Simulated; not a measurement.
# Si on Mo (100), part 3 of 4

Aim: for Mo, prepare the clean (100) slab, then find where and how strongly Si adsorbs.

DFT LDA, scalar-relativistic, plane waves, PAW. The steps go on from the part before.

### Step 5. Si at the bridge (Mo-Mo) site

input.yaml reads:

```yaml
crystal:
  lattice:
    - [3.1113246204, 0.0, 0.0]
    - [0.0, 3.1113246204, 0.0]
    - [0.0, 0.0, 25.2226492409]
  atoms:
    - { symbol: Mo, position: [0.5, 0.5, 0.3369986998] }
    - { symbol: Mo, position: [0.0, 0.0, 0.398675897] }
    - { symbol: Mo, position: [0.5, 0.5, 0.4587746558] }
    - { symbol: Mo, position: [0.0, 0.0, 0.522861545] }
    - { symbol: Mo, position: [0.5, 0.5, 0.5771433068] }
    - { symbol: Si, position: [0.0, 0.5, 0.6627806234] }
basis:
  ecutwfc: 420
kpoints:
  mp_grid: { grid: [9, 9, 1] }
hamiltonian:
  xc: lda
scf:
  occupations: { method: gaussian, width: 0.1 }
output:
  forces: true
  eigenvalues: true
  write_density: true
  write_potential: true
  elf: true
  volumetric_format: npy
relax:
  adjacent_minimum: "off"
  f_tol: 0.03
  max_steps: 70
  constraints: [{ sites: [0, 1] }]
efield:
  axis: 3
  dipole_correction: true
```

Command:

```sh
$ dft run input.yaml --threads 1 --pin off --max-ram 2560MiB --backend cpu --events-out ev --progress --plain --runs-dir out
```

Output:

```text
Warning: RAYON_NUM_THREADS=1 ignored (pool sized by the plan → 1); use --threads N
Engine: dft, aarch64-unknown-linux-gnu
Pseudopotentials: kind: paw
Pseudopotential: Mo, paw, valence charge 14, recommended cutoff 420 eV (normal), Mo.paw
Pseudopotential: Si, paw, valence charge 4, recommended cutoff 420 eV (normal), Si.paw
Functional definition: SPW92
  exchange = slater_x
  correlation = pw_c
Crystal: 6 atoms, lattice volume = 244.164 Å³
Basis set: ecut = 420 eV, 4821 PW (Γ)
Bands: 45, of which v1, the nominal top of the filled ones, is band 37 counted from 1 (36 counted from 0)
Symmetry: 4 space group operations
Space group: Pmm2 (ITA 25), of the structure as read, at distance tolerance 6.3e-5 Å
k-points: 25 of 81
Non-local potential: Mo, projectors of the file, l = 0: 3, l = 1: 2, l = 2: 2, l = 3: 1
Non-local potential: Si, projectors of the file, l = 0: 2, l = 1: 2, l = 2: 2
PAW form: soft (Blöchl's): semilocal exchange-correlation on the pseudo side does not see the compensation charge
PAW frozen core: Mo, regenerated for the run's functional, and the local potential with it (the file was generated under x = pbe(κ = 0.804, μ = 0.2195149727645171), c = pbe(β = 0.06672455060314922))
PAW frozen core: Si, regenerated for the run's functional, and the local potential with it (the file was generated under x = pbe(κ = 0.804, μ = 0.2195149727645171), c = pbe(β = 0.06672455060314922))
PAW one-centre angular grid: Mo, 590 points (default); XC on 64 Gauss nodes
PAW one-centre angular grid: Si, 110 points (default); XC on 64 Gauss nodes
Initial density: superposition of atomic densities (neutral atoms: chi_scale 0, normalization atom), corrected by the library's trained network
Initial wavefunctions: pseudopotential atomic-orbital guess
Functional: x = slater, c = lda
SCF iter   1: F=—  HF=-24818.500533 eV  |F-HF|=—  |Δ(HF+E_count)|=         —  Δρ=1.07e-2  dr2=4.18e0  ethr=1.77e-3  p=-0.032 e·Å  D=-2.40e-2 V/Å  ΔV_dip=0.61 eV  dr2_dipole=1.73e0  V_vac-E_F(+/−)=4.96/4.35 eV  ⟨swp⟩=8.7  Hψ=5534  notcnv=0
efield: sawtooth ramp at fractional position 0.9499 (placed from the atoms, in the widest stretch of the axis that holds none; the zero of the levels goes with the place), width 0.1000; the density the first Hamiltonian is built on has a dipole p = -0.032 e·Å; the dipole correction subtracts the counter field D = -2.40e-2 V/Å, which shifts the + side's vacuum level by +0.61 eV against the − side's; the planar-averaged density in the ramp window peaks in size at 1.5e-5 e/Å³
preconditioner: auto → LDOS  [metal: Δε(μ)=0.013 eV  Ē_g=4.108 eV  σ=0.100 eV  W_gap=0.08  n_scr=44 (ndim 8)  ℏωp=13.9 eV  f_vac=0.530  D(μ)=5.88/eV (n_scr^D=36)  β→1.0]
SCF iter   2: F=—  HF=-24818.442173 eV  |F-HF|=—  |Δ(HF+E_count)|=   5.84e-2  Δρ=7.26e-3  dr2=2.23e0  ethr=1.77e-3  p=-0.070 e·Å  D=-5.21e-2 V/Å  ΔV_dip=1.31 eV  dr2_dipole=1.18e0  V_vac-E_F(+/−)=5.57/4.26 eV  ⟨swp⟩=2.0  Hψ=1446  notcnv=0  defer=37
SCF iter   3: F=—  HF=-24818.391025 eV  |F-HF|=—  |Δ(HF+E_count)|=   5.11e-2  Δρ=1.36e-3  dr2=7.73e-2  ethr=1.77e-3  p=-0.053 e·Å  D=-3.90e-2 V/Å  ΔV_dip=0.98 eV  dr2_dipole=3.48e-2  V_vac-E_F(+/−)=5.30/4.32 eV  ⟨swp⟩=1.5  Hψ=1103  notcnv=0  defer=37
SCF iter   4: F=—  HF=-24818.391491 eV  |F-HF|=—  |Δ(HF+E_count)|=   4.66e-4  Δρ=5.89e-4  dr2=2.29e-3  ethr=1.05e-4  p=-0.054 e·Å  D=-3.99e-2 V/Å  ΔV_dip=1.01 eV  dr2_dipole=2.69e-5  V_vac-E_F(+/−)=5.33/4.32 eV  ⟨swp⟩=1.4  Hψ=1313  notcnv=0  defer=35
SCF iter   5: F=—  HF=-24818.391154 eV  |F-HF|=—  |Δ(HF+E_count)|=   3.37e-4  Δρ=1.53e-4  dr2=4.93e-4  ethr=3.10e-6  p=-0.054 e·Å  D=-4.03e-2 V/Å  ΔV_dip=1.02 eV  dr2_dipole=2.90e-4  V_vac-E_F(+/−)=5.34/4.32 eV  ⟨swp⟩=2.0  Hψ=1532  notcnv=0  defer=33
SCF iter   6: F=—  HF=-24818.391167 eV  |F-HF|=—  |Δ(HF+E_count)|=   1.36e-5  Δρ=7.95e-5  dr2=8.21e-5  ethr=6.66e-7  p=-0.054 e·Å  D=-4.01e-2 V/Å  ΔV_dip=1.01 eV  dr2_dipole=3.57e-5  V_vac-E_F(+/−)=5.34/4.33 eV  ⟨swp⟩=1.7  Hψ=1144  notcnv=0  defer=33
SCF iter   7: F=-24818.391166 eV  HF=-24818.391168 eV  |F-HF|=1.93e-6  |Δ(HF+E_count)|=   2.55e-7  Δρ=2.00e-5  dr2=4.24e-6  ethr=3.04e-8  p=-0.054 e·Å  D=-4.00e-2 V/Å  ΔV_dip=1.01 eV  dr2_dipole=1.58e-7  V_vac-E_F(+/−)=5.35/4.34 eV  ⟨swp⟩=23.2  Hψ=12109  notcnv=0
SCF 1 converged in 7 iterations: F = -24818.391166 eV  dr2 = 4.24e-6
  Residual-converged pass: ⟨swp⟩=1.1  Hψ=1227  notcnv=0  max |occ|·‖R‖ = 7.0e-9 eV (tolerance 1.0e-8 eV)  dr2=4.24e-6  dr2_onsite=1.88e-8  max |Δocc| = 3.0e-10
relax step   1: F+E_penalty+E_count = -24818.39116564 eV  Δ(F+E_penalty+E_count) = +0.000e0 eV  max|allowed force component| = 1.695e0 eV/Å  Δτ_max = 0.0000 Å  (7 SCF iters, dr2 threshold 2.25e-5 eV, accepted)
Initial density: handed on by an earlier stage of this run
Initial wavefunctions: those handed on with the density
iter 1 solved again at ethr=8.54e-4 eV; its pass at ethr=3.10e-3 eV (dr2=6.32e-1 eV) is discarded
SCF iter   1: F=—  HF=-24818.583573 eV  |F-HF|=—  |Δ(HF+E_count)|=         —  Δρ=9.20e-3  dr2=6.64e-1  ethr=8.54e-4  p=-0.054 e·Å  D=-4.00e-2 V/Å  ΔV_dip=1.01 eV  dr2_dipole=2.07e-2  V_vac-E_F(+/−)=5.37/4.36 eV  ⟨swp⟩=1.6  Hψ=3969  notcnv=0  defer=41
efield: sawtooth ramp at fractional position 0.9499 (handed on by an earlier solve), width 0.1000; the density the first Hamiltonian is built on has a dipole p = -0.054 e·Å; the dipole correction subtracts the counter field D = -4.00e-2 V/Å, which shifts the + side's vacuum level by +1.01 eV against the − side's; the planar-averaged density in the ramp window peaks in size at 1.6e-6 e/Å³
preconditioner: auto → LDOS  [metal: Δε(μ)=0.011 eV  Ē_g=4.075 eV  σ=0.100 eV  W_gap=0.06  n_scr=44 (ndim 8)  ℏωp=13.9 eV  f_vac=0.533  D(μ)=6.89/eV (n_scr^D=54)  β→1.0]
SCF iter   2: F=—  HF=-24818.555832 eV  |F-HF|=—  |Δ(HF+E_count)|=   2.77e-2  Δρ=7.42e-3  dr2=3.66e-1  ethr=8.54e-4  p=-0.046 e·Å  D=-3.40e-2 V/Å  ΔV_dip=0.86 eV  dr2_dipole=6.24e-5  V_vac-E_F(+/−)=5.22/4.36 eV  ⟨swp⟩=3.0  Hψ=1792  notcnv=0  defer=41
SCF iter   3: F=—  HF=-24818.522524 eV  |F-HF|=—  |Δ(HF+E_count)|=   3.33e-2  Δρ=1.77e-3  dr2=2.54e-2  ethr=4.95e-4  p=-0.047 e·Å  D=-3.52e-2 V/Å  ΔV_dip=0.89 eV  dr2_dipole=4.98e-4  V_vac-E_F(+/−)=5.26/4.37 eV  ⟨swp⟩=2.2  Hψ=1690  notcnv=0  defer=37
SCF iter   4: F=—  HF=-24818.520140 eV  |F-HF|=—  |Δ(HF+E_count)|=   2.38e-3  Δρ=3.29e-4  dr2=9.35e-4  ethr=3.44e-5  p=-0.046 e·Å  D=-3.41e-2 V/Å  ΔV_dip=0.86 eV  dr2_dipole=7.60e-5  V_vac-E_F(+/−)=5.23/4.37 eV  ⟨swp⟩=2.0  Hψ=1538  notcnv=0  defer=37
SCF iter   5: F=—  HF=-24818.519982 eV  |F-HF|=—  |Δ(HF+E_count)|=   1.58e-4  Δρ=1.34e-4  dr2=1.33e-4  ethr=1.26e-6  p=-0.045 e·Å  D=-3.34e-2 V/Å  ΔV_dip=0.84 eV  dr2_dipole=3.49e-6  V_vac-E_F(+/−)=5.22/4.38 eV  ⟨swp⟩=2.6  Hψ=1566  notcnv=0  defer=37
SCF iter   6: F=-24818.519968 eV  HF=-24818.519977 eV  |F-HF|=9.75e-6  |Δ(HF+E_count)|=   4.61e-6  Δρ=5.28e-5  dr2=1.42e-5  ethr=1.35e-7  p=-0.044 e·Å  D=-3.29e-2 V/Å  ΔV_dip=0.83 eV  dr2_dipole=5.88e-8  V_vac-E_F(+/−)=5.21/4.38 eV  ⟨swp⟩=21.8  Hψ=12568  notcnv=0
SCF 2 converged in 6 iterations: F = -24818.519968 eV  dr2 = 1.42e-5
relax step   2: F+E_penalty+E_count = -24818.51996751 eV  Δ(F+E_penalty+E_count) = -1.288e-1 eV  max|allowed force component| = 3.939e-1 eV/Å  Δτ_max = 0.1401 Å  (6 SCF iters, dr2 threshold 1.00e-4 eV, accepted)
iter 1 solved again at ethr=3.78e-4 eV; its pass at ethr=3.10e-3 eV (dr2=2.80e-1 eV) is discarded
SCF iter   1: F=—  HF=-24818.551307 eV  |F-HF|=—  |Δ(HF+E_count)|=         —  Δρ=5.85e-3  dr2=2.52e-1  ethr=3.78e-4  p=-0.044 e·Å  D=-3.29e-2 V/Å  ΔV_dip=0.83 eV  dr2_dipole=3.27e-2  V_vac-E_F(+/−)=5.22/4.39 eV  ⟨swp⟩=1.8  Hψ=3786  notcnv=0  defer=37
efield: sawtooth ramp at fractional position 0.9499 (handed on by an earlier solve), width 0.1000; the density the first Hamiltonian is built on has a dipole p = -0.044 e·Å; the dipole correction subtracts the counter field D = -3.29e-2 V/Å, which shifts the + side's vacuum level by +0.83 eV against the − side's; the planar-averaged density in the ramp window peaks in size at 4.0e-6 e/Å³
preconditioner: auto → LDOS  [metal: Δε(μ)=0.004 eV  Ē_g=4.103 eV  σ=0.100 eV  W_gap=0.02  n_scr=44 (ndim 8)  ℏωp=13.9 eV  f_vac=0.537  D(μ)=6.84/eV (n_scr^D=54)  β→1.0]
SCF iter   2: F=—  HF=-24818.532268 eV  |F-HF|=—  |Δ(HF+E_count)|=   1.90e-2  Δρ=2.70e-3  dr2=2.91e-2  ethr=3.41e-4  p=-0.043 e·Å  D=-3.20e-2 V/Å  ΔV_dip=0.81 eV  dr2_dipole=3.36e-4  V_vac-E_F(+/−)=5.19/4.38 eV  ⟨swp⟩=2.1  Hψ=1692  notcnv=0  defer=37
SCF iter   3: F=—  HF=-24818.528145 eV  |F-HF|=—  |Δ(HF+E_count)|=   4.12e-3  Δρ=1.40e-3  dr2=1.08e-2  ethr=3.93e-5  p=-0.044 e·Å  D=-3.23e-2 V/Å  ΔV_dip=0.81 eV  dr2_dipole=1.14e-4  V_vac-E_F(+/−)=5.19/4.38 eV  ⟨swp⟩=3.0  Hψ=2065  notcnv=0  defer=37
SCF iter   4: F=—  HF=-24818.526802 eV  |F-HF|=—  |Δ(HF+E_count)|=   1.34e-3  Δρ=2.94e-4  dr2=5.39e-4  ethr=1.46e-5  p=-0.044 e·Å  D=-3.23e-2 V/Å  ΔV_dip=0.81 eV  dr2_dipole=3.13e-5  V_vac-E_F(+/−)=5.19/4.38 eV  ⟨swp⟩=2.1  Hψ=1470  notcnv=0  defer=37
SCF iter   5: F=—  HF=-24818.526810 eV  |F-HF|=—  |Δ(HF+E_count)|=   7.26e-6  Δρ=1.11e-4  dr2=1.32e-4  ethr=7.28e-7  p=-0.044 e·Å  D=-3.24e-2 V/Å  ΔV_dip=0.82 eV  dr2_dipole=5.56e-6  V_vac-E_F(+/−)=5.19/4.37 eV  ⟨swp⟩=2.0  Hψ=1660  notcnv=0  defer=37
iter 6 did not close the SCF: its close was put off until two iterations running show no level that it waits for move by more than its bar (scf_convergence_deferred on its scf_iter line)
SCF iter   6: F=-24818.526806 eV  HF=-24818.526808 eV  |F-HF|=2.54e-6  |Δ(HF+E_count)|=   1.44e-6  Δρ=2.20e-5  dr2=2.39e-6  ethr=1.31e-8  p=-0.044 e·Å  D=-3.25e-2 V/Å  ΔV_dip=0.82 eV  dr2_dipole=1.12e-6  V_vac-E_F(+/−)=5.19/4.37 eV  ⟨swp⟩=20.8  Hψ=12248  notcnv=0
SCF iter   7: F=-24818.526808 eV  HF=-24818.526808 eV  |F-HF|=2.99e-7  |Δ(HF+E_count)|=   4.04e-8  Δρ=7.57e-6  dr2=3.71e-7  ethr=3.23e-9  p=-0.044 e·Å  D=-3.26e-2 V/Å  ΔV_dip=0.82 eV  dr2_dipole=2.13e-7  V_vac-E_F(+/−)=5.19/4.37 eV  ⟨swp⟩=9.9  Hψ=9535  notcnv=0
SCF 3 converged in 7 iterations: F = -24818.526808 eV  dr2 = 3.71e-7
relax step   3: F+E_penalty+E_count = -24818.52680799 eV  Δ(F+E_penalty+E_count) = -6.840e-3 eV  max|allowed force component| = 1.893e-1 eV/Å  Δτ_max = 0.0964 Å  (7 SCF iters, dr2 threshold 9.70e-6 eV, accepted)
[... 9 lines left out ...]
relax step   4: F+E_penalty+E_count = -24818.53253380 eV  Δ(F+E_penalty+E_count) = -5.726e-3 eV  max|allowed force component| = 3.808e-2 eV/Å  Δτ_max = 0.0441 Å  (6 SCF iters, dr2 threshold 2.24e-6 eV, accepted)
SCF iter   1: F=—  HF=-24818.532600 eV  |F-HF|=—  |Δ(HF+E_count)|=         —  Δρ=2.34e-4  dr2=7.20e-4  ethr=4.62e-6  p=-0.045 e·Å  D=-3.31e-2 V/Å  ΔV_dip=0.84 eV  dr2_dipole=9.22e-5  V_vac-E_F(+/−)=5.20/4.37 eV  ⟨swp⟩=2.0  Hψ=1810  notcnv=0  defer=1
efield: sawtooth ramp at fractional position 0.9499 (handed on by an earlier solve), width 0.1000; the density the first Hamiltonian is built on has a dipole p = -0.045 e·Å; the dipole correction subtracts the counter field D = -3.31e-2 V/Å, which shifts the + side's vacuum level by +0.84 eV against the − side's; the planar-averaged density in the ramp window peaks in size at 1.5e-6 e/Å³
preconditioner: auto → LDOS  [metal: Δε(μ)=0.010 eV  Ē_g=4.086 eV  σ=0.100 eV  W_gap=0.05  n_scr=44 (ndim 8)  ℏωp=13.9 eV  f_vac=0.535  D(μ)=7.00/eV (n_scr^D=54)  β→1.0]
SCF iter   2: F=—  HF=-24818.532570 eV  |F-HF|=—  |Δ(HF+E_count)|=   3.01e-5  Δρ=1.58e-4  dr2=1.85e-4  ethr=9.74e-7  p=-0.045 e·Å  D=-3.33e-2 V/Å  ΔV_dip=0.84 eV  dr2_dipole=3.67e-6  V_vac-E_F(+/−)=5.21/4.37 eV  ⟨swp⟩=2.0  Hψ=1594  notcnv=0  defer=1
SCF iter   3: F=—  HF=-24818.532561 eV  |F-HF|=—  |Δ(HF+E_count)|=   9.04e-6  Δρ=6.72e-5  dr2=4.11e-5  ethr=2.50e-7  p=-0.045 e·Å  D=-3.32e-2 V/Å  ΔV_dip=0.84 eV  dr2_dipole=4.31e-6  V_vac-E_F(+/−)=5.21/4.37 eV  ⟨swp⟩=2.2  Hψ=1519  notcnv=0  defer=1
SCF iter   4: F=—  HF=-24818.532648 eV  |F-HF|=—  |Δ(HF+E_count)|=   8.72e-5  Δρ=1.14e-5  dr2=2.64e-6  ethr=5.55e-8  p=-0.045 e·Å  D=-3.33e-2 V/Å  ΔV_dip=0.84 eV  dr2_dipole=4.83e-7  V_vac-E_F(+/−)=5.21/4.37 eV  ⟨swp⟩=2.1  Hψ=1479  notcnv=0  defer=1
SCF iter   5: F=—  HF=-24818.532648 eV  |F-HF|=—  |Δ(HF+E_count)|=   2.61e-7  Δρ=5.41e-6  dr2=2.94e-7  ethr=3.57e-9  p=-0.045 e·Å  D=-3.33e-2 V/Å  ΔV_dip=0.84 eV  dr2_dipole=3.30e-8  V_vac-E_F(+/−)=5.21/4.37 eV  ⟨swp⟩=2.0  Hψ=1502  notcnv=0  defer=1
SCF iter   6: F=-24818.532648 eV  HF=-24818.532648 eV  |F-HF|=6.50e-9  |Δ(HF+E_count)|=   4.41e-9  Δρ=1.05e-6  dr2=1.26e-8  ethr=1.35e-10  p=-0.045 e·Å  D=-3.33e-2 V/Å  ΔV_dip=0.84 eV  dr2_dipole=8.09e-10  V_vac-E_F(+/−)=5.21/4.37 eV  ⟨swp⟩=15.9  Hψ=9340  notcnv=0
SCF 5 converged in 6 iterations: F = -24818.532648 eV  dr2 = 1.26e-8
relax step   5: F+E_penalty+E_count = -24818.53264764 eV  Δ(F+E_penalty+E_count) = -1.138e-4 eV  max|allowed force component| = 6.569e-3 eV/Å  Δτ_max = 0.0048 Å  (6 SCF iters, accepted)
WARN: The output density's exchange-correlation potential varies sharply where the density is thin. Do not read a vacuum level from v_tot or v_xc, or from such a field of the output density. On a cell that repeats whose density bears no net charge and no dipole along the vacuum's axis use v_es (v_loc + v_h of the components); under efield.dipole_correction with no amplitude use v_es + v_field, which holds any external_charges[].barrier, or the levels of the report's work_function block, which leave it out; under a non-zero efield.amplitude the vacuum is tilted and has no level; on a cell that repeats and bears such a dipole with no correction it is tilted too, and efield.dipole_correction with no amplitude gives each side of its ramp a level where efield: is served; in a cell that repeats whose density bears a net charge (total_charge, or a fill off its count) it is curved and has none; of a slab under crystal.periodic whose density bears no net charge use v_es, which has a level on each side, short of where the two are joined; of another it falls or rises all the way out and has none; of a slab beside external_charges read slab_vacuum_level instead, which it has where they leave it neutral. The grid or the basis barely resolves most such structure, and the values can differ between equally converged runs; as a rule a tighter scf.convergence.dr2_threshold does not remove it. Where the density itself ripples (under the LDA too) a higher basis.ecutwfc lessens it. The files hold the spikes' plane waves up to the density's cutoff. Files: v_tot_of_output_density and the like, and their columns of v_z.tsv (output.write_potential); v_xc_of_output_density and the like, and their columns of v_comp_z.tsv (output.write_potential_components). Measured: with its Gaussian average of σ = 0.25 Å subtracted twice, the exchange-correlation potential is over 0.1 eV at 69 of the grid points where the equally averaged density (valence and model cores) is under 1e-3 e/Å³, and 0.180 eV at the most among them, at an averaged density of 2.8e-5 e/Å³. The input density's (outcome.potential() and, of a run that writes arrays, v_tot and v_xc) is over 0.1 eV, so measured, at 70 points of its own thin density, 0.180 eV at the most. See output.write_potential in the manual, Limitations
SCF converged after 6 iterations
Free energy (F): -24818.532648 eV
Harris-Foulkes:  -24818.532648 eV  (|F-HF|=6.50e-9)
Internal energy: -24818.497755 eV  (E = F + TS)
E sigma→0 (E₀):  -24818.515201 eV
Entropy (-TS):   -0.034893 eV (-5.816 meV/atom)
Fermi energy:    4.292762 eV
Dipole field:    D = -0.033246 V/Å  (p = -0.044860 e·Å, saw-weighted, corrected)
Work function:   Φ+ = 5.2109 eV   Φ− = 4.3723 eV
Levels:          The Fermi level and band energies are counted from a zero that moves with the ramp; work functions are not
--- Per-component energies (eV) ---
  E_band       = -1427.826663
  E_kinetic    = 2244.537920
  E_local      = -99935.734318  (includes V_loc(G=0)·N_el)
  E_nonlocal   = 769.681846
  E_hartree    = 48710.938279
  E_xc         = -963.016605
  E_vxc        = -1185.279052  (∫ρ·V_xc dr)
  E_paw        = -15933.640427  (= ΣΔE_a)
  E_vpaw       = -741.089384  (= ΣTr[D̂ρ^β])
  E_aug_tail   = 0.000162  (compensation charges beyond the density's cutoff)
  E_efield     = 0.000746  (sawtooth field / dipole correction)
  E_vefield    = -1.843906  (∫n·V_field dr)
  E_ewald      = 40286.286231
  E_core_change = 2.448412  (= ΣΔE_core)
  E_smearing   = -0.034893  (= −TS)
  E_closure    = -0.000000  (closes the sum)
  Σ components = -24818.532648   (vs F -24818.532648, Δ=0.00e0)
--- Forces (eV/Å), atoms counted from 1 ---
  atom   1  Mo     0.00000000     0.00000000     1.27530094
  atom   2  Mo     0.00000000     0.00000000    -1.27683528
  atom   3  Mo     0.00000000     0.00000000     0.00344681
  atom   4  Mo     0.00000000     0.00000000    -0.00656930
  atom   5  Mo     0.00000000     0.00000000     0.00257701
  atom   6  Si     0.00000000     0.00000000     0.00202110
  max |Σ_I F_I| component: 5.87e-5 eV/Å
--- Band table (eV; the first three rows and the last of 25) ---
  k-point 0: bands = ["-56.7552", "-56.4981", "-56.3700", "-56.2472", "-55.9544", "-31.0787", "-31.0054", "-31.0045", "-30.8601", "-30.6429", "-30.6389", "-30.6294", "-30.3870", "-30.3870", "-30.2474", "-30.0639", "-30.0610", "-29.9706", "-29.8393", "-29.8223", "-4.5667", "-2.2035", "-1.0164", "-0.7603", "-0.5252", "0.0743", "0.5401", "0.7237", "1.8042", "2.9832", "3.0026", "3.2268", "3.2811", "3.4431", "3.5129", "3.9699", "4.1291", "4.2004", "4.2078", "4.2248", "5.4073", "5.4689", "5.6021", "5.6360", "6.4338"]
  k-point 1: bands = ["-56.7411", "-56.4904", "-56.3666", "-56.2545", "-55.9587", "-31.1186", "-31.0936", "-30.9767", "-30.8153", "-30.7428", "-30.6238", "-30.5372", "-30.4748", "-30.3846", "-30.1705", "-30.1143", "-30.0791", "-29.9466", "-29.8593", "-29.8408", "-4.4047", "-1.9585", "-0.8314", "-0.5686", "-0.3979", "0.1364", "0.6691", "0.7750", "1.9191", "2.6642", "2.7163", "2.8590", "3.4563", "3.5072", "3.6123", "3.6557", "3.7666", "4.2896", "4.7219", "4.8758", "4.9071", "5.2146", "5.7293", "6.2752", "6.2859"]
  k-point 2: bands = ["-56.7027", "-56.4708", "-56.3576", "-56.2752", "-55.9706", "-31.2514", "-31.2109", "-30.8954", "-30.8446", "-30.8056", "-30.5716", "-30.5518", "-30.4976", "-30.3799", "-30.1734", "-30.1317", "-30.1048", "-29.9286", "-29.9143", "-29.8669", "-3.9432", "-1.3238", "-0.4781", "-0.3446", "0.0737", "0.2984", "0.4749", "1.4645", "2.0537", "2.0874", "2.6136", "2.8992", "3.1543", "3.2743", "3.3508", "3.4605", "4.0033", "4.6088", "4.7443", "5.0657", "5.1445", "5.2970", "5.4366", "5.7859", "6.3834"]
  k-point 24: bands = ["-56.5805", "-56.4147", "-56.3116", "-56.3081", "-55.9738", "-31.4563", "-31.4393", "-31.0690", "-31.0199", "-30.7881", "-30.7641", "-30.6403", "-30.5030", "-30.4832", "-30.4660", "-30.1737", "-30.1680", "-30.1571", "-29.9257", "-29.9087", "-1.0491", "-0.4718", "-0.4254", "0.6529", "0.8777", "0.9524", "1.1133", "1.3578", "1.4721", "2.0018", "2.1949", "2.2586", "2.8720", "3.4308", "3.8175", "4.3887", "5.2474", "5.5953", "5.7885", "5.9429", "6.2571", "6.3113", "6.7447", "6.7693", "6.8195"]
--- Relaxed structure (5 steps of the walk, 5 accepted, 0 SCFs on fresh bases) ---
  F+E_penalty+E_count = -24818.53264764 eV   max|allowed force component| = 6.569e-3 eV/Å
  atoms:
    - { symbol: Mo, position: [0.5, 0.5, 0.33699869979999997] }
    - { symbol: Mo, position: [0.0, 0.0, 0.39867589699999995] }
    - { symbol: Mo, position: [0.5, 0.5, 0.4588820970940496] }
    - { symbol: Mo, position: [0.0, 0.0, 0.5222157907016878] }
    - { symbol: Mo, position: [0.5, 0.5, 0.5803904626722874] }
    - { symbol: Si, position: [0.0, 0.5, 0.6577128469393165] }
```

Wall time 2.8 min (1 thread of Arm Neoverse V2, shared host); peak memory 0.5 GiB.

The steps of the relaxation:

```
step  energy from step 1 (eV/cell)  largest force component (eV/Å)
   1                        0.0000                          1.6953
   2                       -0.1288                          0.3939
   3                       -0.1356                          0.1893
   4                       -0.1414                          0.0381
   5                       -0.1415                          0.0066
```

Step 1 is the start.

From the log: work function 5.21 eV (top face), 4.37 eV (bottom face); dipole along +c -0.045 e·Å per cell.

Density in a lattice plane of the grid's cell (edges 3.11 and 25.22 Å, at 0.500 of the third edge), which holds Mo and Si.

Ten even steps from '0' (0.00 e/Å³) to '9' (6.58 e/Å³):
```
000000
000000
000000
000000
000000
000000
000000
003730
001310
000000
006960
000000
005950
000100
000000
000000
000000
000000
000000
000000
```
Columns run along the first of these edges and rows up along the second, over one cell in 6 and 20 even steps from the bottom left corner. Atoms in the plane (fractional): Mo at (0.50, 0.34), Mo at (0.50, 0.46), Mo at (0.50, 0.58), Si at (0.00, 0.66).

ELF in the same plane.

Ten even steps from '0' (0.00) to '9' (0.94):
```
000000
000000
000000
000000
420002
996169
568586
526762
433533
432223
427572
344344
427672
322322
110001
000000
000000
000000
000000
000000
```
Columns run along the first of these edges and rows up along the second, over one cell in 6 and 20 even steps from the bottom left corner. Atoms in the plane (fractional): Mo at (0.50, 0.34), Mo at (0.50, 0.46), Mo at (0.50, 0.58), Si at (0.00, 0.66).

Both are smooth fields of the valence electrons: close to the nuclei they are not physical.

The highest ELF values outside the cores: 0.94 beside Si, off the lines to its neighbours, 1.1 Å from Si; 0.48 between the atoms, 1.7 Å from Mo.

(Part 3 of 4 ends here.)
